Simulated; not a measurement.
# BBrGeH4: single points with varied inputs

Aim: run BBrGeH4 under a spread of inputs, and see what each costs and gives.

Method: the settings change from run to run; program: unnamed code, Gaussian basis.

## Step 1: The relaxed structure

The structure was relaxed beforehand with PBE0-D4 in a triple-zeta def2 set.

SMILES `[BH2][GeH2][Br]`, 7 atoms, charge 0, spin multiplicity 1.

Atoms are counted from 1 here; the program's logs count them from 0.

Bond lengths: B1–Ge2 2.054 Å, B1–H4 1.195 Å, B1–H5 1.191 Å, Ge2–Br3 2.323 Å, Ge2–H6 1.539 Å, Ge2–H7 1.539 Å. Angles: Ge2–B1–H4 118.5°, Ge2–B1–H5 121.7°, H4–B1–H5 119.8°, B1–Ge2–Br3 111.2°, B1–Ge2–H6 112.5°, B1–Ge2–H7 112.7°, Br3–Ge2–H6 105.7°, Br3–Ge2–H7 105.7°, H6–Ge2–H7 108.5°.

## Step 2: PBEsol/cc-pVTZ-DK

Set apart from the defaults: charge +1, multiplicity 2, D4 dispersion.

File in.yaml:

```yaml
crystal:
  periodic: [false, false, false]
  atoms:
    - {symbol: B, position_ang: [-1.063892, -0.117425, -0.727447]}
    - {symbol: Ge, position_ang: [0.613787, -0.115431, 0.457629]}
    - {symbol: Br, position_ang: [1.642291, 1.968005, 0.457215]}
    - {symbol: H, position_ang: [-1.689001, -1.130310, -0.829193]}
    - {symbol: H, position_ang: [-1.421286, 0.859708, -1.307104]}
    - {symbol: H, position_ang: [0.295386, -0.423662, 1.931455]}
    - {symbol: H, position_ang: [1.683816, -1.108984, -0.028255]}
basis:
  gaussian: {orbitals: cc-pVTZ-DK}
total_charge: 1
magnetization: {spin_polarized: true, initial_magnetization: 1}
hamiltonian: {xc: {name: PBEsol}, dispersion: d4}
output: {forces: true}
```

On the command line:

```bash
$ dft run in.yaml --threads 2 --pin off --events-out ev --progress --plain --max-ram 4352MiB
```

Log:

```text
Functional definition: PBEsol
  name "PBEsol"
  cite "Perdew et al., Phys. Rev. Lett. 100, 136406 (2008) doi:10.1103/PhysRevLett.100.136406"
  cite "Perdew, Burke & Ernzerhof, Phys. Rev. Lett. 77, 3865 (1996) doi:10.1103/PhysRevLett.77.3865"
  parent pbesol
  exchange = pbesol_x
  correlation = pbesol_c
1203 factors; their error is unknown
mean field evaluation 1: about -128646.8280 eV, gradient 2.4e1 eV
mean field evaluation 2: about -128635.6045 eV, gradient 4.0e1 eV
mean field evaluation 4: about -128650.3916 eV, gradient 9.3e0 eV
mean field evaluation 8: about -128651.0801 eV, gradient 1.5e-1 eV
mean field evaluation 16: about -128651.0649 eV, gradient 8.3e-4 eV
mean field evaluation 32: about -128648.5387 eV, gradient 9.0e0 eV
mean field -128651.06485746 eV, -4727.8394306879 hartree, gradient 5.2e-6 eV, S^2 0.751758; 6 other end points of the search recorded, 0 dependent functions left out
the calculation of the forces begins
reference -128651.06490020 eV, -4727.8394322584 hartree; 38, 37 occupied and 134, 135 virtual orbitals, 1203 factors
Total energy: -128651.10384203 eV, -4727.8408633446 hartree
Relativity: scalar
Atom 0 at    -1.063892    -0.117425    -0.727447 Å, force    -0.964617     0.292702    -0.779155 eV/Å
Atom 1 at     0.613787    -0.115431     0.457629 Å, force     0.866752    -0.327964     0.720903 eV/Å
Atom 2 at     1.642291     1.968005     0.457215 Å, force    -0.174049    -0.181424    -0.058642 eV/Å
Atom 3 at    -1.689001    -1.130310    -0.829193 Å, force     0.297563    -0.489686     0.376099 eV/Å
Atom 4 at    -1.421286     0.859708    -1.307104 Å, force     0.283594     0.373983     0.074029 eV/Å
Atom 5 at     0.295386    -0.423662     1.931455 Å, force    -0.283800     0.229007     0.014137 eV/Å
Atom 6 at     1.683816    -1.108984    -0.028255 Å, force    -0.025444     0.103383    -0.347371 eV/Å
Dipole moment:    -0.535625    -0.485742    -0.208733 e Å
```

It took 13 s on 2 threads of Arm Neoverse V1, shared host; peak memory 0.35 GiB.

Largest force 1.274 eV/Å, ⟨S²⟩ 0.752.

## Step 3: B97/def2-mTZVP

Options: the search for lower states set to full.

in.yaml, as its differences from that of step 2:

```diff
@@ -11,6 +11,4 @@
 basis:
-  gaussian: {orbitals: cc-pVTZ-DK}
-total_charge: 1
-magnetization: {spin_polarized: true, initial_magnetization: 1}
-hamiltonian: {xc: {name: PBEsol}, dispersion: d4}
-output: {forces: true}
+  gaussian: {orbitals: def2-mTZVP}
+hamiltonian: {xc: {name: B97}}
+scf: {lower_state_search: full}
```

Launched as before.

Log, cut to the lines that bear on the results:

```text
Functional definition: B97
  name "B97"
  cite "Becke, J. Chem. Phys. 107, 8554 (1997) doi:10.1063/1.475007"
[...]
      + integral(e_c_pw_opposite_spin*poly(b97_u_opposite, cos0, cos1, cos2))
978 factors; integrals over basis functions are off by at most 9.5e-4 eV
[...]
mean field -127299.83608762 eV, -4678.1826892919 hartree, gradient 7.0e-5 eV, S^2 0.000000; 0 other end points of the search recorded, 0 dependent functions left out
reference -127299.83611399 eV, -4678.1826902612 hartree; 38, 38 occupied and 65, 65 virtual orbitals, 978 factors
Total energy: -127299.83611399 eV, -4678.1826902612 hartree
```

Run time: 4.5 s. Hardware: 2 threads of Arm Neoverse V1, shared host; peak memory 0.26 GiB.

## Step 4: revPBE0/def2-TZVPD

Options: D4 dispersion, high accuracy, the search for lower states set to full.

in.yaml, as its differences from that of step 3:

```diff
@@ -11,4 +11,6 @@
 basis:
-  gaussian: {orbitals: def2-mTZVP}
-hamiltonian: {xc: {name: B97}}
+  gaussian: {orbitals: def2-TZVPD}
+hamiltonian: {xc: {name: revPBE0}, dispersion: d4}
+accuracy: high
 scf: {lower_state_search: full}
+output: {forces: true}
```

The command is unchanged.

Log, cut to the lines that bear on the results:

```text
Functional definition: revPBE0
  name "revPBE0"
  cite "Zhang & Yang, Phys. Rev. Lett. 80, 890 (1998) doi:10.1103/PhysRevLett.80.890"
  cite "Adamo & Barone, J. Chem. Phys. 110, 6158 (1999) doi:10.1063/1.478522"
  cite "Perdew, Burke & Ernzerhof, Phys. Rev. Lett. 77, 3865 (1996) doi:10.1103/PhysRevLett.77.3865"
[...]
2899 factors; integrals over basis functions are off by at most 4.6e-9 eV
[...]
mean field -127297.49481383 eV, -4678.0966490673 hartree, gradient 6.5e-8 eV, S^2 0.000000; 0 other end points of the search recorded, 0 dependent functions left out
[...]
reference -127297.49481929 eV, -4678.0966492678 hartree; 38, 38 occupied and 146, 146 virtual orbitals, 2899 factors
Total energy: -127297.80928590 eV, -4678.1082057026 hartree
Atom 0 at    -1.063892    -0.117425    -0.727447 Å, force    -0.042442     0.010712    -0.033797 eV/Å
Atom 1 at     0.613787    -0.115431     0.457629 Å, force     0.022241    -0.052242     0.033570 eV/Å
Atom 2 at     1.642291     1.968005     0.457215 Å, force     0.028564     0.068466    -0.003503 eV/Å
Atom 3 at    -1.689001    -1.130310    -0.829193 Å, force    -0.015071    -0.019661    -0.003459 eV/Å
Atom 4 at    -1.421286     0.859708    -1.307104 Å, force    -0.006756     0.014816    -0.010044 eV/Å
Atom 5 at     0.295386    -0.423662     1.931455 Å, force    -0.006882    -0.004521     0.027637 eV/Å
Atom 6 at     1.683816    -1.108984    -0.028255 Å, force     0.020347    -0.017570    -0.010403 eV/Å
Dipole moment:    -0.304639    -0.385308    -0.080842 e Å
```

It took 22 s on 2 threads of Arm Neoverse V1, shared host; peak memory 0.95 GiB.

Largest force 0.074 eV/Å, dipole 2.39 D.

## Step 5: LC-wPBE/def2-TZVPP

Set apart from the defaults: high accuracy.

in.yaml, as its differences from that of step 4:

```diff
@@ -11,6 +11,5 @@
 basis:
-  gaussian: {orbitals: def2-TZVPD}
-hamiltonian: {xc: {name: revPBE0}, dispersion: d4}
+  gaussian: {orbitals: def2-TZVPP}
+hamiltonian: {xc: {name: LC-wPBE}}
 accuracy: high
-scf: {lower_state_search: full}
 output: {forces: true}
```

Same command.

Log, cut to the lines that bear on the results:

```text
Functional definition: LC-wPBE
  name "LC-wPBE"
  cite "Vydrov & Scuseria, J. Chem. Phys. 125, 234109 (2006) doi:10.1063/1.2409292"
  cite "Heyd & Scuseria, J. Chem. Phys. 120, 7274 (2004) doi:10.1063/1.1668634"
  cite "Ernzerhof & Perdew, J. Chem. Phys. 109, 3313 (1998) doi:10.1063/1.476928"
  cite "Perdew, Burke & Ernzerhof, Phys. Rev. Lett. 77, 3865 (1996) doi:10.1103/PhysRevLett.77.3865"
  parent pbe
[...]
2961 factors; integrals over basis functions are off by at most 1.7e-8 eV
667 factors; integrals over basis functions are off by at most 1.5e-8 eV
[...]
mean field -127288.67593958 eV, -4677.7725614161 hartree, gradient 3.3e-8 eV, S^2 0.000000; 0 other end points of the search recorded, 0 dependent functions left out
[...]
reference -127288.67593958 eV, -4677.7725614161 hartree; 38, 38 occupied and 145, 145 virtual orbitals, 2961 factors
Total energy: -127288.67593958 eV, -4677.7725614161 hartree
Atom 0 at    -1.063892    -0.117425    -0.727447 Å, force     0.091027     0.006705     0.061343 eV/Å
Atom 1 at     0.613787    -0.115431     0.457629 Å, force     0.130273     0.036220     0.080089 eV/Å
Atom 2 at     1.642291     1.968005     0.457215 Å, force    -0.144143    -0.280680    -0.003639 eV/Å
Atom 3 at    -1.689001    -1.130310    -0.829193 Å, force     0.027688     0.059872     0.000244 eV/Å
Atom 4 at    -1.421286     0.859708    -1.307104 Å, force     0.012599    -0.054317     0.026850 eV/Å
Atom 5 at     0.295386    -0.423662     1.931455 Å, force     0.038107     0.068208    -0.219209 eV/Å
Atom 6 at     1.683816    -1.108984    -0.028255 Å, force    -0.155552     0.163992     0.054323 eV/Å
Dipole moment:    -0.319819    -0.402715    -0.085574 e Å
```

Wall time 18 s (2 threads of Arm Neoverse V1, shared host); peak memory 0.91 GiB.

Largest force 0.316 eV/Å, dipole 2.50 D.

## Step 6: CAM-B3LYP/pcseg-2

Set apart from the defaults: unrestricted orbitals.

in.yaml, as its differences from that of step 5:

```diff
@@ -11,5 +11,5 @@
 basis:
-  gaussian: {orbitals: def2-TZVPP}
-hamiltonian: {xc: {name: LC-wPBE}}
-accuracy: high
+  gaussian: {orbitals: pcseg-2}
+magnetization: {spin_polarized: true, initial_magnetization: 0}
+hamiltonian: {xc: {name: CAM-B3LYP}}
 output: {forces: true}
```

The command is unchanged.

Log, cut to the lines that bear on the results:

```text
Functional definition: CAM-B3LYP
  name "CAM-B3LYP"
  cite "Yanai, Tew & Handy, Chem. Phys. Lett. 393, 51 (2004) doi:10.1016/j.cplett.2004.06.011"
  cite "Iikura, Tsuneda, Yanai & Hirao, J. Chem. Phys. 115, 3540 (2001) doi:10.1063/1.1383587"
  cite "Becke, Phys. Rev. A 38, 3098 (1988) doi:10.1103/PhysRevA.38.3098"
  cite "Lee, Yang & Parr, Phys. Rev. B 37, 785 (1988) doi:10.1103/PhysRevB.37.785"
  cite "Vosko, Wilk & Nusair, Can. J. Phys. 58, 1200 (1980) doi:10.1139/p80-159"
[...]
  # Exact exchange under (alpha + beta erf(omega r))/r, Becke's under what is left of 1/r.
[...]
1152 factors; their error is unknown
272 factors; integrals over basis functions are off by at most 2.4e-5 eV
[...]
mean field -127315.00258427 eV, -4678.7400477636 hartree, gradient 3.8e-5 eV, S^2 0.000000; 0 other end points of the search recorded, 0 dependent functions left out
[...]
reference -127315.00272754 eV, -4678.7400530287 hartree; 38, 38 occupied and 134, 134 virtual orbitals, 1152 factors
Total energy: -127315.00272754 eV, -4678.7400530287 hartree
Atom 0 at    -1.063892    -0.117425    -0.727447 Å, force    -0.100350    -0.009863    -0.067785 eV/Å
Atom 1 at     0.613787    -0.115431     0.457629 Å, force    -0.006749    -0.201598     0.065647 eV/Å
Atom 2 at     1.642291     1.968005     0.457215 Å, force     0.048278     0.087651     0.003774 eV/Å
Atom 3 at    -1.689001    -1.130310    -0.829193 Å, force     0.079864     0.137616     0.010935 eV/Å
Atom 4 at    -1.421286     0.859708    -1.307104 Å, force     0.045295    -0.133674     0.076489 eV/Å
Atom 5 at     0.295386    -0.423662     1.931455 Å, force     0.027036     0.030072    -0.129606 eV/Å
Atom 6 at     1.683816    -1.108984    -0.028255 Å, force    -0.093374     0.089796     0.040546 eV/Å
Dipole moment:    -0.316923    -0.398407    -0.085000 e Å
```

It took 9.5 s on 2 threads of Arm Neoverse V1, shared host; peak memory 0.71 GiB.

Largest force 0.212 eV/Å, dipole 2.48 D, ⟨S²⟩ 0.000.

(Part 1 of 2 ends here.)
